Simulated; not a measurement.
# BGaH6N2S: single points with varied inputs

How do the results and run time of BGaH6N2S respond when the settings are drawn wide?

Computed with an electronic-structure code, Gaussian basis. Level: the settings change from run to run.

## Step 1: The molecule

An earlier PBE0-D4 in a triple-zeta def2 set relaxation fixed the geometry.

11 atoms, charge 0, spin multiplicity 1.

Atoms are counted from 1 here; the program's logs count them from 0.

Bond lengths: N1–Ga2 1.822 Å, N1–H6 1.006 Å, N1–H7 1.006 Å, Ga2–B3 2.090 Å, Ga2–H8 1.576 Å, B3–N4 1.396 Å, B3–S5 1.822 Å, N4–H9 1.008 Å, N4–H10 1.005 Å, S5–H11 1.339 Å. Angles: Ga2–N1–H6 125.5°, Ga2–N1–H7 123.4°, H6–N1–H7 111.2°, N1–Ga2–B3 120.0°, N1–Ga2–H8 112.7°, B3–Ga2–H8 127.3°, Ga2–B3–N4 120.2°, Ga2–B3–S5 122.9°, N4–B3–S5 117.0°, B3–N4–H9 124.3°, B3–N4–H10 122.4°, H9–N4–H10 113.3°, B3–S5–H11 97.9°.

Coordinates:

```xyz
11
charge 0, multiplicity 1
N    -0.8706    2.1451   -0.3474
Ga    0.2967    0.8034   -0.7435
B     0.2298   -0.9896    0.3288
N     1.1273   -2.0177    0.0340
S    -0.9686   -1.2977    1.6663
H    -1.5761    2.1122    0.3688
H    -0.8834    3.0280   -0.8296
H     1.2773    1.1781   -1.9194
H     1.1497   -2.9057    0.5111
H     1.8220   -1.9361   -0.6874
H    -1.6040   -0.1201    1.6183
```

## Step 2: RPBE/x2c-TZVPPall

Options: atoms shaken by 0.15 Å, D3(BJ) with three-body dispersion.

Input file in.yaml:

```yaml
crystal:
  periodic: [false, false, false]
  atoms:
    - {symbol: N, position_ang: [-0.844037, 1.931775, -0.334790]}
    - {symbol: Ga, position_ang: [0.242571, 0.804549, -0.781465]}
    - {symbol: B, position_ang: [0.475805, -1.063443, 0.669354]}
    - {symbol: N, position_ang: [1.111832, -2.128618, 0.035859]}
    - {symbol: S, position_ang: [-0.652669, -1.266854, 1.729188]}
    - {symbol: H, position_ang: [-1.501927, 2.089415, 0.433280]}
    - {symbol: H, position_ang: [-0.605815, 2.902258, -0.824585]}
    - {symbol: H, position_ang: [1.193594, 0.891122, -1.948724]}
    - {symbol: H, position_ang: [1.503258, -2.691159, 0.467535]}
    - {symbol: H, position_ang: [1.658321, -1.965494, -0.775115]}
    - {symbol: H, position_ang: [-1.755506, -0.064652, 1.865353]}
basis:
  gaussian: {orbitals: x2c-TZVPPall}
hamiltonian: {xc: {name: RPBE}, dispersion: d3bjatm}
```

Run with:

```
dft run in.yaml --threads 4 --pin off --events-out ev --progress --plain --max-ram 10444MiB
```

The log of the run:

```text
Functional definition: RPBE
  name "RPBE"
  cite "Hammer, Hansen & Nørskov, Phys. Rev. B 59, 7413 (1999) doi:10.1103/PhysRevB.59.7413"
  cite "Perdew, Burke & Ernzerhof, Phys. Rev. Lett. 77, 3865 (1996) doi:10.1103/PhysRevLett.77.3865"
  parameter kappa = 0.804
  parameter beta = 0.06672455060314922
  exchange = rpbe_x(kappa = kappa, mu = beta*pi^2/3)
  correlation = pbe_c(beta = beta)
1488 factors; their error is unknown
mean field evaluation 1: about -67488.2773 eV, gradient 1.2e2 eV
mean field evaluation 2: about -67355.7955 eV, gradient 2.2e2 eV
mean field evaluation 4: about -67510.1714 eV, gradient 3.7e1 eV
mean field evaluation 8: about -67513.6016 eV, gradient 6.3e-1 eV
mean field evaluation 16: about -67513.5743 eV, gradient 1.6e-3 eV
mean field -67513.57425338 eV, -2481.0780914674 hartree, gradient 8.1e-5 eV, S^2 0.000000; 0 other end points of the search recorded, 0 dependent functions left out
reference -67513.57429816 eV, -2481.0780931131 hartree; 36, 36 occupied and 231, 231 virtual orbitals, 1488 factors
Total energy: -67515.00223281 eV, -2481.1305687437 hartree
Relativity: scalar
```

Wall time 3 s (4 threads of Arm Neoverse V1, shared host); peak memory 0.38 GiB.

## Step 3: wB97X-V/6-31G*

Input file in.yaml:

```yaml
crystal:
  periodic: [false, false, false]
  atoms:
    - {symbol: N, position_ang: [-0.870621, 2.145143, -0.347387]}
    - {symbol: Ga, position_ang: [0.296679, 0.803364, -0.743466]}
    - {symbol: B, position_ang: [0.229756, -0.989582, 0.328817]}
    - {symbol: N, position_ang: [1.127294, -2.017703, 0.034028]}
    - {symbol: S, position_ang: [-0.968649, -1.297669, 1.666267]}
    - {symbol: H, position_ang: [-1.576082, 2.112235, 0.368809]}
    - {symbol: H, position_ang: [-0.883387, 3.027996, -0.829618]}
    - {symbol: H, position_ang: [1.277318, 1.178088, -1.919421]}
    - {symbol: H, position_ang: [1.149724, -2.905716, 0.511071]}
    - {symbol: H, position_ang: [1.822011, -1.936065, -0.687433]}
    - {symbol: H, position_ang: [-1.604032, -0.120081, 1.618343]}
basis:
  gaussian: {orbitals: "6-31G*"}
hamiltonian: {xc: {name: wB97X-V}}
output: {forces: true}
```

Same command.

The log of the run:

```text
Functional definition: wB97X-V
  name "wB97X-V"
  cite "Mardirossian & Head-Gordon, Phys. Chem. Chem. Phys. 16, 9904 (2014) doi:10.1039/C3CP54374A"
  cite "Becke, J. Chem. Phys. 107, 8554 (1997) doi:10.1063/1.475007"
  cite "Vydrov & Van Voorhis, J. Chem. Phys. 133, 244103 (2010) doi:10.1063/1.3521275"
  parameter omega = 0.3/bohr
  parameter cx = 0.167
  parameter cx1 = 0.603
  parameter cx2 = 1.194
  parameter css0 = 0.556
  parameter css1 = -0.257
  parameter cos0 = 1.219
  parameter cos1 = -1.850
  parameter b = 6.0
  parameter c = 0.01
  exchange = spin_sum(e_x_unif_sr(omega)*poly(b97_u_x, 1 - cx, cx1, cx2)) + cx*exact_x_sr(omega) + exact_x_lr(omega)
  correlation = spin_sum(e_c_pw_same_spin*poly(b97_u_same, css0, css1))
      + integral(e_c_pw_opposite_spin*poly(b97_u_opposite, cos0, cos1)) + vv10(b, c)
1084 factors; integrals over basis functions are off by at most 7.2e-4 eV
304 factors; integrals over basis functions are off by at most 3.0e-6 eV
mean field evaluation 1: about -66946.9442 eV, gradient 5.9e1 eV
mean field evaluation 2: about -66946.7977 eV, gradient 6.1e1 eV
mean field evaluation 4: about -66953.7773 eV, gradient 2.6e0 eV
mean field evaluation 8: about -66953.9130 eV, gradient 1.3e-1 eV
mean field evaluation 16: about -66953.9131 eV, gradient 1.9e-4 eV
mean field -66953.91311609 eV, -2460.5109240240 hartree, gradient 4.1e-5 eV, S^2 0.000000; 0 other end points of the search recorded, 0 dependent functions left out
the calculation of the forces begins
reference -66953.91311377 eV, -2460.5109239387 hartree; 36, 36 occupied and 75, 75 virtual orbitals, 1084 factors
Total energy: -66953.91311377 eV, -2460.5109239387 hartree
Atom 0 at    -0.870621     2.145143    -0.347387 Å, force     0.177907    -0.213205    -0.056305 eV/Å
Atom 1 at     0.296679     0.803364    -0.743466 Å, force    -0.016802     0.009695     0.011446 eV/Å
Atom 2 at     0.229756    -0.989582     0.328817 Å, force    -0.009847     0.282864    -0.151485 eV/Å
Atom 3 at     1.127294    -2.017703     0.034028 Å, force     0.022210    -0.031985    -0.002378 eV/Å
Atom 4 at    -0.968649    -1.297669     1.666267 Å, force    -0.155397    -0.054321     0.181656 eV/Å
Atom 5 at    -1.576082     2.112235     0.368809 Å, force    -0.176729    -0.028112     0.190949 eV/Å
Atom 6 at    -0.883387     3.027996    -0.829618 Å, force     0.016016     0.216536    -0.137376 eV/Å
Atom 7 at     1.277318     1.178088    -1.919421 Å, force     0.005278    -0.007784    -0.001054 eV/Å
Atom 8 at     1.149724    -2.905716     0.511071 Å, force     0.007794    -0.212262     0.111163 eV/Å
Atom 9 at     1.822011    -1.936065    -0.687433 Å, force     0.181440     0.012034    -0.182432 eV/Å
Atom 10 at    -1.604032    -0.120081     1.618343 Å, force    -0.051870     0.026540     0.035817 eV/Å
Dipole moment:     0.150899    -0.051705    -0.114967 e Å
```

It took 7 s on 4 threads of Arm Neoverse V1, shared host; peak memory 0.36 GiB.

Largest force 0.321 eV/Å, dipole 0.94 D.

## Step 4: PBE/def2-TZVPD

Options: charge -1, multiplicity 2, restricted open-shell orbitals.

Edit in.yaml of step 3 so:

```diff
@@ -15,4 +15,5 @@
 basis:
-  gaussian: {orbitals: "6-31G*"}
-hamiltonian: {xc: {name: wB97X-V}}
-output: {forces: true}
+  gaussian: {orbitals: def2-TZVPD}
+total_charge: -1
+magnetization: {spin_polarized: false, initial_magnetization: 1}
+hamiltonian: {xc: {name: PBE}}
```

Same command.

The log of the run:

```text
Functional definition: PBE
  name "PBE"
  cite "Perdew, Burke & Ernzerhof, Phys. Rev. Lett. 77, 3865 (1996) doi:10.1103/PhysRevLett.77.3865"
  parent pbe
  parameter kappa = 0.804
  parameter beta = 0.06672455060314922
  exchange = pbe_x(kappa = kappa, mu = beta*pi^2/3)
  correlation = pbe_c(beta = beta)
1498 factors; their error is unknown
mean field evaluation 1: about -66940.3564 eV, gradient 8.6e1 eV
mean field evaluation 2: about -66831.9736 eV, gradient 1.9e2 eV
mean field evaluation 4: about -66952.0201 eV, gradient 2.9e1 eV
mean field evaluation 8: about -66954.0024 eV, gradient 5.2e0 eV
mean field evaluation 16: about -66954.1272 eV, gradient 1.5e-1 eV
mean field evaluation 32: about -66954.1049 eV, gradient 1.6e-3 eV
mean field evaluation 64: about -66954.1005 eV, gradient 1.0e-1 eV
mean field evaluation 96: about -66953.6119 eV, gradient 8.5e0 eV
mean field evaluation 128: about -66916.4652 eV, gradient 5.1e1 eV
mean field -66954.10486523 eV, -2460.5179706750 hartree, gradient 2.2e-6 eV, S^2 0.750000; 10 other end points of the search recorded, 0 dependent functions left out
reference -66954.10492346 eV, -2460.5179728147 hartree; 37, 36 occupied and 228, 229 virtual orbitals, 1498 factors
Total energy: -66954.10492346 eV, -2460.5179728147 hartree
```

Run time: 53 s. Hardware: 4 threads of Arm Neoverse V1, shared host; peak memory 1.1 GiB.

## Step 5: B2PLYP/6-31G*

This run has charge +1, multiplicity 2, coordinates scaled by 0.92, the search for lower states set to light.

Input file in.yaml:

```yaml
crystal:
  periodic: [false, false, false]
  atoms:
    - {symbol: N, position_ang: [-0.800971, 1.973532, -0.319596]}
    - {symbol: Ga, position_ang: [0.272945, 0.739095, -0.683989]}
    - {symbol: B, position_ang: [0.211375, -0.910416, 0.302512]}
    - {symbol: N, position_ang: [1.037111, -1.856287, 0.031305]}
    - {symbol: S, position_ang: [-0.891157, -1.193855, 1.532966]}
    - {symbol: H, position_ang: [-1.449996, 1.943256, 0.339304]}
    - {symbol: H, position_ang: [-0.812716, 2.785756, -0.763249]}
    - {symbol: H, position_ang: [1.175132, 1.083841, -1.765867]}
    - {symbol: H, position_ang: [1.057746, -2.673259, 0.470185]}
    - {symbol: H, position_ang: [1.676250, -1.781180, -0.632438]}
    - {symbol: H, position_ang: [-1.475710, -0.110475, 1.488875]}
basis:
  gaussian: {orbitals: "6-31G*"}
total_charge: 1
magnetization: {spin_polarized: true, initial_magnetization: 1}
hamiltonian: {xc: {name: B2PLYP}}
scf: {lower_state_search: light}
output: {forces: true}
```

Same command.

The log of the run:

```text
Functional definition: B2PLYP
  name "B2PLYP"
  cite "Grimme, J. Chem. Phys. 124, 034108 (2006) doi:10.1063/1.2148954"
  cite "Becke, Phys. Rev. A 38, 3098 (1988) doi:10.1103/PhysRevA.38.3098"
  cite "Lee, Yang & Parr, Phys. Rev. B 37, 785 (1988) doi:10.1103/PhysRevB.37.785"
  parameter a = 0.53
  parameter c = 0.27
  exchange = (1 - a)*b88_x + a*exact_x
  correlation = (1 - c)*lyp_c + c*(mp2_os + mp2_ss)
1084 factors; integrals over basis functions are off by at most 9.3e-4 eV
mean field evaluation 1: about -66911.3147 eV, gradient 5.9e1 eV
mean field evaluation 2: about -66911.3883 eV, gradient 5.9e1 eV
mean field evaluation 4: about -66923.5631 eV, gradient 1.7e1 eV
mean field evaluation 8: about -66925.1639 eV, gradient 5.7e-1 eV
mean field evaluation 16: about -66925.1792 eV, gradient 1.0e-2 eV
mean field evaluation 32: about -66925.1792 eV, gradient 2.6e-5 eV
mean field evaluation 64: about -66911.3292 eV, gradient 1.8e1 eV
mean field evaluation 96: about -66925.0906 eV, gradient 7.4e-1 eV
mean field -66925.17919613 eV, -2459.4549719422 hartree, gradient 4.8e-6 eV, S^2 0.762205; 6 other end points of the search recorded, 0 dependent functions left out
17 core orbitals not correlated: weight in the atoms' cores, before any rotation towards them, 1.000 or more for the frozen orbitals, at most 0.000 for the correlated occupied ones
reference -66925.17936131 eV, -2459.4549780124 hartree; 19, 18 occupied and 75, 76 virtual orbitals, 1084 factors
second order -25.59112933 eV of doubles, -0.00000000 eV of singles
the calculation of the forces begins
Total energy: -66932.08896623 eV, -2459.7089013096 hartree
Atom 0 at    -0.800971     1.973532    -0.319596 Å, force     0.666179    -1.709308     0.286814 eV/Å
Atom 1 at     0.272945     0.739095    -0.683989 Å, force     0.868401     0.732594    -1.266721 eV/Å
Atom 2 at     0.211375    -0.910416     0.302512 Å, force    -0.779694    -0.465146     1.008090 eV/Å
Atom 3 at     1.037111    -1.856287     0.031305 Å, force     0.682217     0.658133    -1.032213 eV/Å
Atom 4 at    -0.891157    -1.193855     1.532966 Å, force    -1.147367    -2.550743     2.576731 eV/Å
Atom 5 at    -1.449996     1.943256     0.339304 Å, force    -3.812124     0.019495     3.758605 eV/Å
Atom 6 at    -0.812716     2.785756    -0.763249 Å, force     0.038409     4.755104    -2.704174 eV/Å
Atom 7 at     1.175132     1.083841    -1.765867 Å, force     1.835622    -0.295535    -1.642202 eV/Å
Atom 8 at     1.057746    -2.673259     0.470185 Å, force     0.139195    -4.707915     2.501752 eV/Å
Atom 9 at     1.676250    -1.781180    -0.632438 Å, force     3.936178     0.125405    -3.890376 eV/Å
Atom 10 at    -1.475710    -0.110475     1.488875 Å, force    -2.427016     3.437916     0.403694 eV/Å
Dipole moment:     0.138005    -0.207444    -0.017323 e Å
```

It took 21 s on 4 threads of Arm Neoverse V1, shared host; peak memory 0.52 GiB.

Largest force 5.536 eV/Å, ⟨S²⟩ 0.762.

## Step 6: wB97X/def2-SVPD

Options: charge +1, multiplicity 2, the search for lower states set to light.

Input file in.yaml:

```yaml
crystal:
  periodic: [false, false, false]
  atoms:
    - {symbol: N, position_ang: [-0.870621, 2.145143, -0.347387]}
    - {symbol: Ga, position_ang: [0.296679, 0.803364, -0.743466]}
    - {symbol: B, position_ang: [0.229756, -0.989582, 0.328817]}
    - {symbol: N, position_ang: [1.127294, -2.017703, 0.034028]}
    - {symbol: S, position_ang: [-0.968649, -1.297669, 1.666267]}
    - {symbol: H, position_ang: [-1.576082, 2.112235, 0.368809]}
    - {symbol: H, position_ang: [-0.883387, 3.027996, -0.829618]}
    - {symbol: H, position_ang: [1.277318, 1.178088, -1.919421]}
    - {symbol: H, position_ang: [1.149724, -2.905716, 0.511071]}
    - {symbol: H, position_ang: [1.822011, -1.936065, -0.687433]}
    - {symbol: H, position_ang: [-1.604032, -0.120081, 1.618343]}
basis:
  gaussian: {orbitals: def2-SVPD}
total_charge: 1
magnetization: {spin_polarized: true, initial_magnetization: 1}
hamiltonian: {xc: {name: wB97X}}
scf: {lower_state_search: light}
output: {forces: true}
```

The command is unchanged.

The log of the run:

```text
Functional definition: wB97X
  name "wB97X"
  cite "Chai & Head-Gordon, J. Chem. Phys. 128, 084106 (2008) doi:10.1063/1.2834918"
  cite "Becke, J. Chem. Phys. 107, 8554 (1997) doi:10.1063/1.475007"
  parameter omega = 0.3/bohr
  parameter cx = 0.157706
  parameter cx1 = 0.726479
  parameter cx2 = 1.04760
  parameter cx3 = -5.70635
  parameter cx4 = 13.2794
  parameter css1 = -4.33879
  parameter css2 = 18.2308
  parameter css3 = -31.7430
  parameter css4 = 17.2901
  parameter cos1 = 2.37031
  parameter cos2 = -11.3995
  parameter cos3 = 6.58405
  parameter cos4 = -3.78132
  # The coefficients of nought are those of the uniform gas.
  exchange = spin_sum(e_x_unif_sr(omega)*poly(b97_u_x, 1 - cx, cx1, cx2, cx3, cx4)) + cx*exact_x_sr(omega)
      + exact_x_lr(omega)
  correlation = spin_sum(e_c_pw_same_spin*poly(b97_u_same, 1, css1, css2, css3, css4))
      + integral(e_c_pw_opposite_spin*poly(b97_u_opposite, 1, cos1, cos2, cos3, cos4))
1671 factors; integrals over basis functions are off by at most 1.2e-3 eV
589 factors; integrals over basis functions are off by at most 1.4e-5 eV
mean field evaluation 1: about -66934.8632 eV, gradient 5.8e1 eV
mean field evaluation 2: about -66922.2007 eV, gradient 7.3e1 eV
mean field evaluation 4: about -66948.3543 eV, gradient 4.7e0 eV
mean field evaluation 8: about -66948.5438 eV, gradient 6.8e-1 eV
mean field evaluation 16: about -66948.5544 eV, gradient 1.0e-2 eV
mean field evaluation 32: about -66948.5544 eV, gradient 1.1e-4 eV
mean field evaluation 64: about -66947.6952 eV, gradient 1.1e1 eV
mean field -66948.55442607 eV, -2460.3139957979 hartree, gradient 6.0e-7 eV, S^2 0.761828; 4 other end points of the search recorded, 0 dependent functions left out
the calculation of the forces begins
reference -66948.55437113 eV, -2460.3139937791 hartree; 36, 35 occupied and 137, 138 virtual orbitals, 1671 factors
Total energy: -66948.55437113 eV, -2460.3139937791 hartree
Atom 0 at    -0.870621     2.145143    -0.347387 Å, force     0.576050    -1.424374     0.233534 eV/Å
Atom 1 at     0.296679     0.803364    -0.743466 Å, force    -0.997922     3.104766    -0.761182 eV/Å
Atom 2 at     0.229756    -0.989582     0.328817 Å, force     0.744198    -3.817465     1.414562 eV/Å
Atom 3 at     1.127294    -2.017703     0.034028 Å, force    -0.519807     1.727379    -0.465375 eV/Å
Atom 4 at    -0.968649    -1.297669     1.666267 Å, force     0.155678     0.999930    -0.704347 eV/Å
Atom 5 at    -1.576082     2.112235     0.368809 Å, force    -0.247116     0.099043     0.187856 eV/Å
Atom 6 at    -0.883387     3.027996    -0.829618 Å, force     0.101306     0.292974    -0.264413 eV/Å
Atom 7 at     1.277318     1.178088    -1.919421 Å, force     0.238701    -0.731741     0.175027 eV/Å
Atom 8 at     1.149724    -2.905716     0.511071 Å, force    -0.081373    -0.256536     0.219934 eV/Å
Atom 9 at     1.822011    -1.936065    -0.687433 Å, force     0.377538    -0.131656    -0.289766 eV/Å
Atom 10 at    -1.604032    -0.120081     1.618343 Å, force    -0.347251     0.137680     0.254169 eV/Å
Dipole moment:     0.251564    -0.258944    -0.099543 e Å
```

Wall time 54 s (4 threads of Arm Neoverse V1, shared host); peak memory 1.1 GiB.

Largest force 4.139 eV/Å, ⟨S²⟩ 0.762.

## Step 7: B2PLYP/def2-SVPD

This run has atoms shaken by 0.08 Å, density fitting with cc-pVTZ-jkfit, the search for lower states set to light.

Input file in.yaml:

```yaml
crystal:
  periodic: [false, false, false]
  atoms:
    - {symbol: N, position_ang: [-0.686289, 2.079472, -0.422054]}
    - {symbol: Ga, position_ang: [0.325219, 0.964245, -0.818313]}
    - {symbol: B, position_ang: [0.192593, -0.995338, 0.241454]}
    - {symbol: N, position_ang: [1.105362, -1.906785, -0.015812]}
    - {symbol: S, position_ang: [-0.938109, -1.336918, 1.644594]}
    - {symbol: H, position_ang: [-1.450455, 2.278081, 0.336191]}
    - {symbol: H, position_ang: [-0.879017, 3.119950, -0.841322]}
    - {symbol: H, position_ang: [1.271242, 1.086635, -1.846196]}
    - {symbol: H, position_ang: [1.058687, -2.882272, 0.691628]}
    - {symbol: H, position_ang: [1.811146, -1.994176, -0.838861]}
    - {symbol: H, position_ang: [-1.664045, -0.159768, 1.686579]}
basis:
  gaussian: {orbitals: def2-SVPD, fitting: {mean_field: cc-pVTZ-jkfit}}
hamiltonian: {xc: {name: B2PLYP}}
scf: {lower_state_search: light}
output: {forces: true}
```

Same command.

The log of the run:

```text
Functional definition: B2PLYP
  name "B2PLYP"
  cite "Grimme, J. Chem. Phys. 124, 034108 (2006) doi:10.1063/1.2148954"
  cite "Becke, Phys. Rev. A 38, 3098 (1988) doi:10.1103/PhysRevA.38.3098"
  cite "Lee, Yang & Parr, Phys. Rev. B 37, 785 (1988) doi:10.1103/PhysRevB.37.785"
  parameter a = 0.53
  parameter c = 0.27
  exchange = (1 - a)*b88_x + a*exact_x
  correlation = (1 - c)*lyp_c + c*(mp2_os + mp2_ss)
745 factors; integrals over basis functions are off by at most 2.0e-1 eV
mean field evaluation 1: about -66921.4071 eV, gradient 6.1e1 eV
mean field evaluation 2: about -66921.4070 eV, gradient 6.1e1 eV
mean field evaluation 4: about -66929.0908 eV, gradient 4.6e0 eV
mean field evaluation 8: about -66929.1476 eV, gradient 4.4e-2 eV
mean field evaluation 16: about -66929.1476 eV, gradient 3.6e-5 eV
mean field -66929.14763028 eV, -2459.6008092072 hartree, gradient 2.0e-6 eV, S^2 0.000000; 0 other end points of the search recorded, 0 dependent functions left out
17 core orbitals not correlated: weight in the atoms' cores, before any rotation towards them, 1.000 or more for the frozen orbitals, at most 0.000 for the correlated occupied ones
reference -66929.14782973 eV, -2459.6008165369 hartree; 19, 19 occupied and 137, 137 virtual orbitals, 745 factors
second order -28.06296498 eV of doubles, -0.00000000 eV of singles
the calculation of the forces begins
Total energy: -66936.72483028 eV, -2459.8792661710 hartree
Atom 0 at    -0.686289     2.079472    -0.422054 Å, force   -11.151228    13.868589     3.809772 eV/Å
Atom 1 at     0.325219     0.964245    -0.818313 Å, force     5.217420   -10.250347    -0.115341 eV/Å
Atom 2 at     0.192593    -0.995338     0.241454 Å, force    -2.321844     4.482122     0.077456 eV/Å
Atom 3 at     1.105362    -1.906785    -0.015812 Å, force     3.999320    -7.199572     0.170283 eV/Å
Atom 4 at    -0.938109    -1.336918     1.644594 Å, force    -0.745694     0.674565     0.282388 eV/Å
Atom 5 at    -1.450455     2.278081     0.336191 Å, force     1.985296    -1.726320    -1.357167 eV/Å
Atom 6 at    -0.879017     3.119950    -0.841322 Å, force     1.418477    -3.221954     0.488710 eV/Å
Atom 7 at     1.271242     1.086635    -1.846196 Å, force     2.274617     0.504550    -2.532263 eV/Å
Atom 8 at     1.058687    -2.882272     0.691628 Å, force     0.603081     3.343215    -2.977033 eV/Å
Atom 9 at     1.811146    -1.994176    -0.838861 Å, force    -1.826315     0.297166     2.262231 eV/Å
Atom 10 at    -1.664045    -0.159768     1.686579 Å, force     0.546870    -0.772013    -0.109035 eV/Å
Dipole moment:     0.074193     0.241981    -0.185149 e Å
```

Run time: 9 s. Hardware: 4 threads of Arm Neoverse V1, shared host; peak memory 0.52 GiB.

Largest force 18.199 eV/Å, dipole 1.51 D.

(Part 1 of 2 ends here.)
